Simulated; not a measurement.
# CaC2: a listed cell, distorted in several ways, part 2 of 2

Aim: see how energy, forces, stress and gap of CaC2 answer to moves of single atoms, random distortions, further strains and shifts, swapped elements. Nothing is relaxed unless a step says so.

DFT PBE, scalar-relativistic, plane waves, PAW. Earlier steps stand in the parts before.

### Step 6. A distortion of lower symmetry

Against the listed cell: strain xx, yy, zz, yz, xz, xy = +1.6, -0.4, +5.9, +4.0, +0.0, +0.0 %; atoms moved by 0.15 Å root mean square, at most 0.21 Å.

input.yaml

```yaml
crystal:
  lattice:
    - [1.8989191853, -4.3464922152, -0.1745351396]
    - [1.8989191853, 4.3464922152, 0.1745351396]
    - [0.0, 0.1898654872, 5.0264039754]
  atoms:
    - { symbol: Ca, position: [0.8619959903, 0.1380040097, 0.2305734775] }
    - { symbol: Ca, position: [0.1380040097, 0.8619959903, 0.7694265225] }
    - { symbol: C, position: [0.5700406908, 0.4299593092, 0.3792979971] }
    - { symbol: C, position: [0.4299593092, 0.5700406908, 0.6207020029] }
    - { symbol: C, position: [0.5807905691, 0.4192094309, 0.1296013539] }
    - { symbol: C, position: [0.4192094309, 0.5807905691, 0.8703986461] }
basis:
  ecutwfc: 420
kpoints:
  mp_grid: { grid: [10, 10, 8] }
hamiltonian:
  xc: pbe
scf:
  occupations: { method: gaussian, width: 0.1 }
output:
  forces: true
  stress: true
  eigenvalues: true
```

The log of the run, shortened:

```text
Warning: RAYON_NUM_THREADS=1 ignored (pool sized by the plan → 1); use --threads N
[...]
Pseudopotentials: kind: paw
Pseudopotential: Ca, paw, valence charge 10, recommended cutoff 420 eV (normal), Ca.paw
Pseudopotential: C, paw, valence charge 4, recommended cutoff 420 eV (normal), C.paw
Functional definition: PBE
[...]
Crystal: 6 atoms, lattice volume = 82.846 Å³
Basis set: ecut = 420 eV, 1603 PW (Γ), exchange–correlation on 64×64×72 points (8 copies of the dense FFT grid, shifted against one another)
Bands: 24, of which v1, the nominal top of the filled ones, is band 18 counted from 1 (17 counted from 0)
Symmetry: 4 space group operations
Space group: C2/m (ITA 12), of the structure as read, at distance tolerance 4.4e-5 Å
k-points: 227 of 800
[...]
SCF iter   1: F=—  HF=-4635.320807 eV  |F-HF|=—  |Δ(HF+E_count)|=         —  Δρ=5.93e-3  dr2=2.53e-2  ethr=1.77e-3  ⟨swp⟩=8.5  Hψ=30833  notcnv=0
[...]
SCF iter   8: F=-4635.321728 eV  HF=-4635.321728 eV  |F-HF|=4.30e-9  |Δ(HF+E_count)|=   9.63e-8  Δρ=4.58e-6  dr2=2.62e-8  ethr=2.78e-10  ⟨swp⟩=10.0  Hψ=26736  notcnv=0
[...]
SCF converged after 8 iterations
Free energy (F): -4635.321728 eV
[...]
E sigma→0 (E₀):  -4635.317904 eV
Entropy (-TS):   -0.007649 eV (-1.275 meV/atom)
Fermi energy:    8.880651 eV
[...]
--- Forces (eV/Å), atoms counted from 1 ---
  atom   1  Ca    -0.00000000    -0.09142037     0.64812189
  atom   2  Ca     0.00000000     0.09142037    -0.64812189
  atom   3  C      0.00000000     0.89961349     7.43770123
  atom   4  C     -0.00000000    -0.89961349    -7.43770123
  atom   5  C      0.00000000     0.99513653    -5.66743260
  atom   6  C     -0.00000000    -0.99513653     5.66743260
[...]
--- Stress (GPa, compression-positive) ---
       -4.791703       0.000000       0.000000
        0.000000      -1.070425      -5.803440
        0.000000      -5.803439      12.880000
  P = ⅓ Tr σ = 2.3393 GPa (23.393 kbar)
--- Band table (eV; the first three rows and the last of 227) ---
[... band rows left out ...]
[...]
```

Run time: 46 s. Hardware: 1 thread of an Arm CPU, shared host; peak memory 0.56 GiB.

Sizes of the forces (eV/Å): Ca1 0.65, Ca2 0.65, C3 7.49, C4 7.49, C5 5.75, C6 5.75.

### Step 7. Random moves and strain, cell strained

What differs from the listed cell: strain xx, yy, zz, yz, xz, xy = -3.7, -0.4, -3.8, -2.7, -3.0, +0.6 %; atoms moved by 0.06 Å root mean square, at most 0.09 Å.

input.yaml

```yaml
crystal:
  lattice:
    - [1.7773176758, -4.3375173954, 0.0629393285]
    - [1.8253148392, 4.3580850622, -0.1751266019]
    - [-0.1423991154, -0.1294882623, 4.566122568]
  atoms:
    - { symbol: Ca, position: [0.8512051535, 0.1518486689, 0.2496987341] }
    - { symbol: Ca, position: [0.1479900556, 0.8615190444, 0.7468841099] }
    - { symbol: C, position: [0.5368552889, 0.4234610655, 0.3928423185] }
    - { symbol: C, position: [0.4457435702, 0.559016328, 0.5933099831] }
    - { symbol: C, position: [0.5696856489, 0.4385987133, 0.1146113795] }
    - { symbol: C, position: [0.4485191371, 0.5655573259, 0.9026555817] }
basis:
  ecutwfc: 420
kpoints:
  mp_grid: { grid: [10, 10, 8] }
hamiltonian:
  xc: pbe
scf:
  occupations: { method: gaussian, width: 0.1 }
output:
  forces: true
  stress: true
  eigenvalues: true
  populations: true
```

The log of the run, shortened:

```text
Warning: RAYON_NUM_THREADS=1 ignored (pool sized by the plan → 1); use --threads N
[...]
Pseudopotentials: kind: paw
Pseudopotential: Ca, paw, valence charge 10, recommended cutoff 420 eV (normal), Ca.paw
Pseudopotential: C, paw, valence charge 4, recommended cutoff 420 eV (normal), C.paw
Functional definition: PBE
[...]
Crystal: 6 atoms, lattice volume = 71.395 Å³
Basis set: ecut = 420 eV, 1389 PW (Γ), exchange–correlation on 64×64×64 points (8 copies of the dense FFT grid, shifted against one another)
Bands: 24, of which v1, the nominal top of the filled ones, is band 18 counted from 1 (17 counted from 0)
Symmetry: 1 space group operations
Space group: P1 (ITA 1), of the structure as read, at distance tolerance 4.1e-5 Å
k-points: 404 of 800 (time reversal used)
[...]
E sigma→0 (E₀):  -4636.348943 eV
Entropy (-TS):   -0.004449 eV (-0.741 meV/atom)
Fermi energy:    10.530733 eV
[...]
--- Forces (eV/Å), atoms counted from 1 ---
  atom   1  Ca     0.02462838    -0.05691174    -0.15552304
  atom   2  Ca    -0.18448290    -0.35810836     0.15453851
  atom   3  C      0.00303579    -3.42113738     1.33769735
  atom   4  C      0.10184613     3.47886876     5.32258393
  atom   5  C      0.34161700    -0.12873978    -6.71177747
  atom   6  C     -0.28665071     0.48598097     0.05250073
[...]
--- Stress (GPa, compression-positive) ---
       10.404302      -0.200426       4.030147
       -0.200426      12.991054      15.462211
        4.030147      15.462212      34.749382
  P = ⅓ Tr σ = 19.3816 GPa (193.816 kbar)
--- Band table (eV; the first three rows and the last of 404) ---
[... band rows left out ...]
[...]
--- Löwdin populations: 6 sites ---
  site symbol       q [e]
     0     Ca      8.3684
     1     Ca      8.3552
     2      C      4.5476
     3      C      4.6070
     4      C      4.6227
     5      C      4.6948
  spilling = 0.022342 (of n_electrons = 36.000000)
```

It took 2.7 min on 1 thread of an Arm CPU, shared host; peak memory 0.81 GiB.

By site:

```
atom  Löwdin electrons
 Ca1              8.37
 Ca2              8.36
  C3              4.55
  C4              4.61
  C5              4.62
  C6              4.69
```

The Löwdin counts miss 0.80 of the 36 electrons, which the atomic orbitals do not span, so they are no charges.

### Step 8. One atom moved

The change: atom 6 (C) moved by 0.15 Å.

input.yaml

```yaml
crystal:
  lattice:
    - [1.86978789, -4.36337849, 0.0]
    - [1.86978789, 4.36337849, 0.0]
    - [0.0, 0.0, 4.74663718]
  atoms:
    - { symbol: Ca, position: [0.85447613, 0.14552387, 0.25] }
    - { symbol: Ca, position: [0.14552387, 0.85447613, 0.75] }
    - { symbol: C, position: [0.56192815, 0.43807185, 0.39678827] }
    - { symbol: C, position: [0.43807185, 0.56192815, 0.60321173] }
    - { symbol: C, position: [0.56192815, 0.43807185, 0.10321173] }
    - { symbol: C, position: [0.4338989352, 0.5364506428, 0.8749096229] }
basis:
  ecutwfc: 420
kpoints:
  mp_grid: { grid: [10, 10, 8] }
hamiltonian:
  xc: pbe
scf:
  occupations: { method: gaussian, width: 0.1 }
output:
  forces: true
  stress: true
  eigenvalues: true
```

The log of the run, shortened:

```text
Warning: RAYON_NUM_THREADS=1 ignored (pool sized by the plan → 1); use --threads N
[...]
Pseudopotentials: kind: paw
Pseudopotential: Ca, paw, valence charge 10, recommended cutoff 420 eV (normal), Ca.paw
Pseudopotential: C, paw, valence charge 4, recommended cutoff 420 eV (normal), C.paw
Functional definition: PBE
[...]
Crystal: 6 atoms, lattice volume = 77.452 Å³
Basis set: ecut = 420 eV, 1487 PW (Γ), exchange–correlation on 64×64×64 points (8 copies of the dense FFT grid, shifted against one another)
Bands: 24, of which v1, the nominal top of the filled ones, is band 18 counted from 1 (17 counted from 0)
Symmetry: 1 space group operations
Space group: P1 (ITA 1), of the structure as read, at distance tolerance 4.3e-5 Å
k-points: 404 of 800 (time reversal used)
[...]
SCF iter   1: F=—  HF=-4637.123908 eV  |F-HF|=—  |Δ(HF+E_count)|=         —  Δρ=1.17e-2  dr2=8.38e-2  ethr=1.77e-3  ⟨swp⟩=8.7  Hψ=54706  notcnv=0
[...]
SCF iter   8: F=-4637.101893 eV  HF=-4637.101893 eV  |F-HF|=2.56e-9  |Δ(HF+E_count)|=   2.58e-7  Δρ=6.48e-6  dr2=3.64e-8  ethr=2.78e-10  ⟨swp⟩=10.2  Hψ=50423  notcnv=0
[...]
SCF converged after 8 iterations
Free energy (F): -4637.101893 eV
[...]
E sigma→0 (E₀):  -4637.099495 eV
Entropy (-TS):   -0.004797 eV (-0.800 meV/atom)
Fermi energy:    9.725022 eV
[...]
--- Forces (eV/Å), atoms counted from 1 ---
  atom   1  Ca    -0.03601075    -0.06874586    -0.04847117
  atom   2  Ca    -0.09924994    -0.19898870    -0.22107171
  atom   3  C     -0.04550049    -0.35928705    -0.55080543
  atom   4  C      0.00729302    -0.01164129    -4.12718961
  atom   5  C     -0.01459012     0.22902944    -1.06835107
  atom   6  C      0.18806788     0.40967791     6.01584396
[...]
--- Stress (GPa, compression-positive) ---
        0.379555       0.179133      -0.470676
        0.179133       0.204722       2.220843
       -0.470676       2.220842      13.217443
  P = ⅓ Tr σ = 4.6006 GPa (46.006 kbar)
--- Band table (eV; the first three rows and the last of 404) ---
[... band rows left out ...]
[...]
```

Run time: 2.1 min. Hardware: 1 thread of an Arm CPU, shared host; peak memory 0.77 GiB.

### Step 9. All points side by side

What follows sums up all 2 parts.

```
step                                                case  energy (meV/atom)  pressure (GPa)  largest force (eV/Å)  gap on the mesh (eV)
                                listed cell, run earlier                  0             0.9                  0.13                  0.00
   2                          a change within a subgroup             +646.7            19.0                 10.63                  0.00
   4  substitution of an element, cell strained: Ca → Ba                n/a            18.5                  3.20                  0.00
   5                          a change within a subgroup            +322.4*            -8.0                  6.48                  0.00
   6                      a distortion of lower symmetry             +350.7             2.3                  7.49                  0.00
   7              random moves and strain, cell strained             +178.9            19.4                  6.72                  0.00
   8                                      one atom moved              +53.8             4.6                  6.03                  0.00
```

Energies are counted from the listed cell, with the smearing taken to zero; a star marks another k mesh, which can shift energies by itself, so starred rows don't rank against the others. Other atoms or functionals have another zero of energy (n/a). A gap of 0.00 means none on the mesh at this level.

**Reading.** At the listed geometry the pressure is 0.9 GPa and the largest force 0.13 eV/Å: not this functional's equilibrium. No comparable point lies below the listed cell. The costliest is step 2, at 647 meV/atom. Among the distorted cells of the listed formula and level the largest force, 10.63 eV/Å, comes in step 2, shared by 2 atoms. The distorted cells of the listed formula and level show no gap on the mesh.
